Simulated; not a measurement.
# Molecular dynamics of NbTe₂

Input file:

```yaml
accuracy: low
crystal:
  lattice:
    - [-3.897891, -6.751346, 0.0]
    - [5.846837, -3.375673, 0.0]
    - [0.0, 0.0, 7.489164]
  atoms:
    - { symbol: Nb, position: [0.75, 0.5, 0.0] }
    - { symbol: Te, position: [0.5, 0.6666667, 0.7456322] }
    - { symbol: Te, position: [0.5, 0.3333333, 0.2543678] }
    - { symbol: Nb, position: [0.5, 0.0, 0.0] }
    - { symbol: Te, position: [0.25, 0.1666667, 0.7456322] }
    - { symbol: Te, position: [0.25, 0.8333333, 0.2543678] }
    - { symbol: Nb, position: [0.25, 0.5, 0.0] }
    - { symbol: Te, position: [0.0, 0.6666667, 0.7456322] }
    - { symbol: Te, position: [0.0, 0.3333333, 0.2543678] }
    - { symbol: Nb, position: [0.0, 0.0, 0.0] }
    - { symbol: Te, position: [0.75, 0.1666667, 0.7456322] }
    - { symbol: Te, position: [0.75, 0.8333333, 0.2543678] }
basis:
  ecutwfc: 420.0
kpoints:
  mp_grid: { grid: [2, 2, 2] }
hamiltonian:
  xc: pbe
  dispersion: d3bj
scf:
  occupations: { method: fermi_dirac, width: 0.24 }
  lower_state_search: "off"
md:
  timestep: 2.25
  n_steps: 110
  ensemble: nvt_langevin
  temperature: 2800.0
  initial_velocities: maxwell_boltzmann
  seed: 470426
  friction: 0.02
```

Launched with:

```bash
$ dft run input.yaml --threads 2 --pin off --max-ram 5120MiB --backend cpu --events-out ev --progress --plain --runs-dir out
```

It starts from an unrelaxed structure (largest force component 1.16 eV/Å).

Output, in part (one step line in 2):

```
md step     0: t =     0.00 fs  T =  2566.7 K  F+E_penalty+E_count = -74058.36431947 eV  E_kin = 3.981208 eV  (7 SCF iters)
md step     2: t =     4.50 fs  T =  2983.9 K  F+E_penalty+E_count = -74058.46880753 eV  E_kin = 4.628311 eV  (7 SCF iters)
md step     4: t =     9.00 fs  T =  2923.4 K  F+E_penalty+E_count = -74058.52492820 eV  E_kin = 4.534606 eV  (7 SCF iters)
md step     6: t =    13.50 fs  T =  2868.9 K  F+E_penalty+E_count = -74058.51425774 eV  E_kin = 4.450058 eV  (6 SCF iters)
md step     8: t =    18.00 fs  T =  1963.0 K  F+E_penalty+E_count = -74058.44803903 eV  E_kin = 3.044869 eV  (5 SCF iters)
md step    10: t =    22.50 fs  T =  1758.5 K  F+E_penalty+E_count = -74058.33588985 eV  E_kin = 2.727587 eV  (7 SCF iters)
md step    12: t =    27.00 fs  T =  1804.1 K  F+E_penalty+E_count = -74058.15596323 eV  E_kin = 2.798441 eV  (6 SCF iters)
md step    14: t =    31.50 fs  T =  2038.5 K  F+E_penalty+E_count = -74057.92878416 eV  E_kin = 3.161934 eV  (5 SCF iters)
md step    16: t =    36.00 fs  T =  1735.4 K  F+E_penalty+E_count = -74057.69991077 eV  E_kin = 2.691820 eV  (6 SCF iters)
md step    18: t =    40.50 fs  T =  1626.2 K  F+E_penalty+E_count = -74057.56388386 eV  E_kin = 2.522468 eV  (5 SCF iters)
md step    20: t =    45.00 fs  T =  1593.5 K  F+E_penalty+E_count = -74057.44999334 eV  E_kin = 2.471782 eV  (7 SCF iters)
md step    22: t =    49.50 fs  T =  2014.3 K  F+E_penalty+E_count = -74057.30534552 eV  E_kin = 3.124421 eV  (6 SCF iters)
md step    24: t =    54.00 fs  T =  2315.2 K  F+E_penalty+E_count = -74057.11365764 eV  E_kin = 3.591214 eV  (6 SCF iters)
md step    26: t =    58.50 fs  T =  2154.1 K  F+E_penalty+E_count = -74056.98177538 eV  E_kin = 3.341237 eV  (6 SCF iters)
md step    28: t =    63.00 fs  T =  2529.9 K  F+E_penalty+E_count = -74056.76521768 eV  E_kin = 3.924133 eV  (6 SCF iters)
md step    30: t =    67.50 fs  T =  2594.0 K  F+E_penalty+E_count = -74056.51560948 eV  E_kin = 4.023550 eV  (7 SCF iters)
md step    32: t =    72.00 fs  T =  2046.9 K  F+E_penalty+E_count = -74056.34367333 eV  E_kin = 3.175022 eV  (6 SCF iters)
md step    34: t =    76.50 fs  T =  1884.9 K  F+E_penalty+E_count = -74056.25031736 eV  E_kin = 2.923642 eV  (6 SCF iters)
md step    36: t =    81.00 fs  T =  1596.4 K  F+E_penalty+E_count = -74056.23510516 eV  E_kin = 2.476271 eV  (6 SCF iters)
md step    38: t =    85.50 fs  T =  2185.2 K  F+E_penalty+E_count = -74056.37169416 eV  E_kin = 3.389483 eV  (6 SCF iters)
md step    40: t =    90.00 fs  T =  2097.2 K  F+E_penalty+E_count = -74056.45493498 eV  E_kin = 3.252936 eV  (7 SCF iters)
md step    42: t =    94.50 fs  T =  2293.1 K  F+E_penalty+E_count = -74056.54014240 eV  E_kin = 3.556845 eV  (6 SCF iters)
md step    44: t =    99.00 fs  T =  2265.5 K  F+E_penalty+E_count = -74056.59910501 eV  E_kin = 3.514089 eV  (6 SCF iters)
md step    46: t =   103.50 fs  T =  1908.7 K  F+E_penalty+E_count = -74056.60917316 eV  E_kin = 2.960612 eV  (6 SCF iters)
md step    48: t =   108.00 fs  T =  2556.6 K  F+E_penalty+E_count = -74056.54213349 eV  E_kin = 3.965542 eV  (6 SCF iters)
md step    50: t =   112.50 fs  T =  2645.8 K  F+E_penalty+E_count = -74056.37891183 eV  E_kin = 4.103957 eV  (7 SCF iters)
md step    52: t =   117.00 fs  T =  2405.6 K  F+E_penalty+E_count = -74056.25992655 eV  E_kin = 3.731413 eV  (6 SCF iters)
md step    54: t =   121.50 fs  T =  1975.5 K  F+E_penalty+E_count = -74056.15972426 eV  E_kin = 3.064236 eV  (6 SCF iters)
md step    56: t =   126.00 fs  T =  1491.7 K  F+E_penalty+E_count = -74056.07060161 eV  E_kin = 2.313798 eV  (5 SCF iters)
md step    58: t =   130.50 fs  T =  1477.8 K  F+E_penalty+E_count = -74055.99634031 eV  E_kin = 2.292268 eV  (6 SCF iters)
md step    60: t =   135.00 fs  T =  1629.0 K  F+E_penalty+E_count = -74055.90120542 eV  E_kin = 2.526812 eV  (7 SCF iters)
md step    62: t =   139.50 fs  T =  1425.2 K  F+E_penalty+E_count = -74055.78886309 eV  E_kin = 2.210650 eV  (5 SCF iters)
md step    64: t =   144.00 fs  T =  1798.6 K  F+E_penalty+E_count = -74055.77846874 eV  E_kin = 2.789841 eV  (6 SCF iters)
md step    66: t =   148.50 fs  T =  1668.1 K  F+E_penalty+E_count = -74055.85638525 eV  E_kin = 2.587351 eV  (6 SCF iters)
md step    68: t =   153.00 fs  T =  1950.3 K  F+E_penalty+E_count = -74055.93041123 eV  E_kin = 3.025189 eV  (6 SCF iters)
md step    70: t =   157.50 fs  T =  2075.1 K  F+E_penalty+E_count = -74055.96099796 eV  E_kin = 3.218720 eV  (7 SCF iters)
md step    72: t =   162.00 fs  T =  1730.1 K  F+E_penalty+E_count = -74055.87748737 eV  E_kin = 2.683647 eV  (6 SCF iters)
md step    74: t =   166.50 fs  T =  2112.9 K  F+E_penalty+E_count = -74055.76459764 eV  E_kin = 3.277407 eV  (5 SCF iters)
md step    76: t =   171.00 fs  T =  2356.8 K  F+E_penalty+E_count = -74055.68738357 eV  E_kin = 3.655623 eV  (6 SCF iters)
md step    78: t =   175.50 fs  T =  2689.4 K  F+E_penalty+E_count = -74055.62227687 eV  E_kin = 4.171560 eV  (6 SCF iters)
md step    80: t =   180.00 fs  T =  2910.2 K  F+E_penalty+E_count = -74055.51021326 eV  E_kin = 4.514093 eV  (7 SCF iters)
md step    82: t =   184.50 fs  T =  2910.1 K  F+E_penalty+E_count = -74055.41194533 eV  E_kin = 4.513973 eV  (6 SCF iters)
md step    84: t =   189.00 fs  T =  3024.0 K  F+E_penalty+E_count = -74055.37985200 eV  E_kin = 4.690527 eV  (6 SCF iters)
md step    86: t =   193.50 fs  T =  2861.4 K  F+E_penalty+E_count = -74055.30324012 eV  E_kin = 4.438371 eV  (6 SCF iters)
md step    88: t =   198.00 fs  T =  2680.4 K  F+E_penalty+E_count = -74055.16712403 eV  E_kin = 4.157614 eV  (6 SCF iters)
md step    90: t =   202.50 fs  T =  3246.9 K  F+E_penalty+E_count = -74055.03047448 eV  E_kin = 5.036338 eV  (7 SCF iters)
md step    92: t =   207.00 fs  T =  3190.5 K  F+E_penalty+E_count = -74054.84519996 eV  E_kin = 4.948840 eV  (5 SCF iters)
md step    94: t =   211.50 fs  T =  2424.2 K  F+E_penalty+E_count = -74054.65215278 eV  E_kin = 3.760233 eV  (6 SCF iters)
md step    96: t =   216.00 fs  T =  2271.5 K  F+E_penalty+E_count = -74054.50026315 eV  E_kin = 3.523317 eV  (6 SCF iters)
md step    98: t =   220.50 fs  T =  2086.8 K  F+E_penalty+E_count = -74054.40621239 eV  E_kin = 3.236891 eV  (6 SCF iters)
md step   100: t =   225.00 fs  T =  2081.1 K  F+E_penalty+E_count = -74054.39430962 eV  E_kin = 3.228044 eV  (7 SCF iters)
md step   102: t =   229.50 fs  T =  2318.6 K  F+E_penalty+E_count = -74054.40270232 eV  E_kin = 3.596386 eV  (6 SCF iters)
md step   104: t =   234.00 fs  T =  2956.1 K  F+E_penalty+E_count = -74054.46410052 eV  E_kin = 4.585264 eV  (6 SCF iters)
md step   106: t =   238.50 fs  T =  2910.4 K  F+E_penalty+E_count = -74054.54665442 eV  E_kin = 4.514326 eV  (6 SCF iters)
md step   108: t =   243.00 fs  T =  2843.5 K  F+E_penalty+E_count = -74054.64418568 eV  E_kin = 4.410577 eV  (6 SCF iters)
md step   110: t =   247.50 fs  T =  2667.8 K  F+E_penalty+E_count = -74054.75501276 eV  E_kin = 4.138023 eV  (7 SCF iters)
```

The run went to its last step. The mean temperature of the second half is 16 % below the set value. A run of 0.25 ps of so small a system gives no equilibrium averages. Limits of this set-up: coarse k mesh, low accuracy level.

Mean squared displacements from the first frame to the last, about the centre of mass: Nb 0.46 Å², Te 0.18 Å².

Last frame:

```xyz
12
Lattice="-3.8979 -6.7513 0.0000 5.8468 -3.3757 0.0000 0.0000 0.0000 7.4892" Properties=species:S:1:pos:R:3
Nb 0.090 -7.311 0.172
Te 2.110 -5.833 5.738
Te -0.103 -4.646 1.579
Nb -1.608 -2.685 -0.102
Te -0.203 -2.540 5.148
Te 4.380 -4.724 2.112
Nb 2.546 -3.615 0.404
Te 4.014 -2.621 5.622
Te 1.522 -1.296 2.002
Nb 0.065 0.515 0.502
Te -2.042 -5.587 5.733
Te 2.148 -7.869 2.474
```

Run time: 12 min on 2 threads of Intel(R) Xeon(R) Platinum 8488C (Sapphire Rapids), with other jobs on the host, peak memory 1.2 GiB.
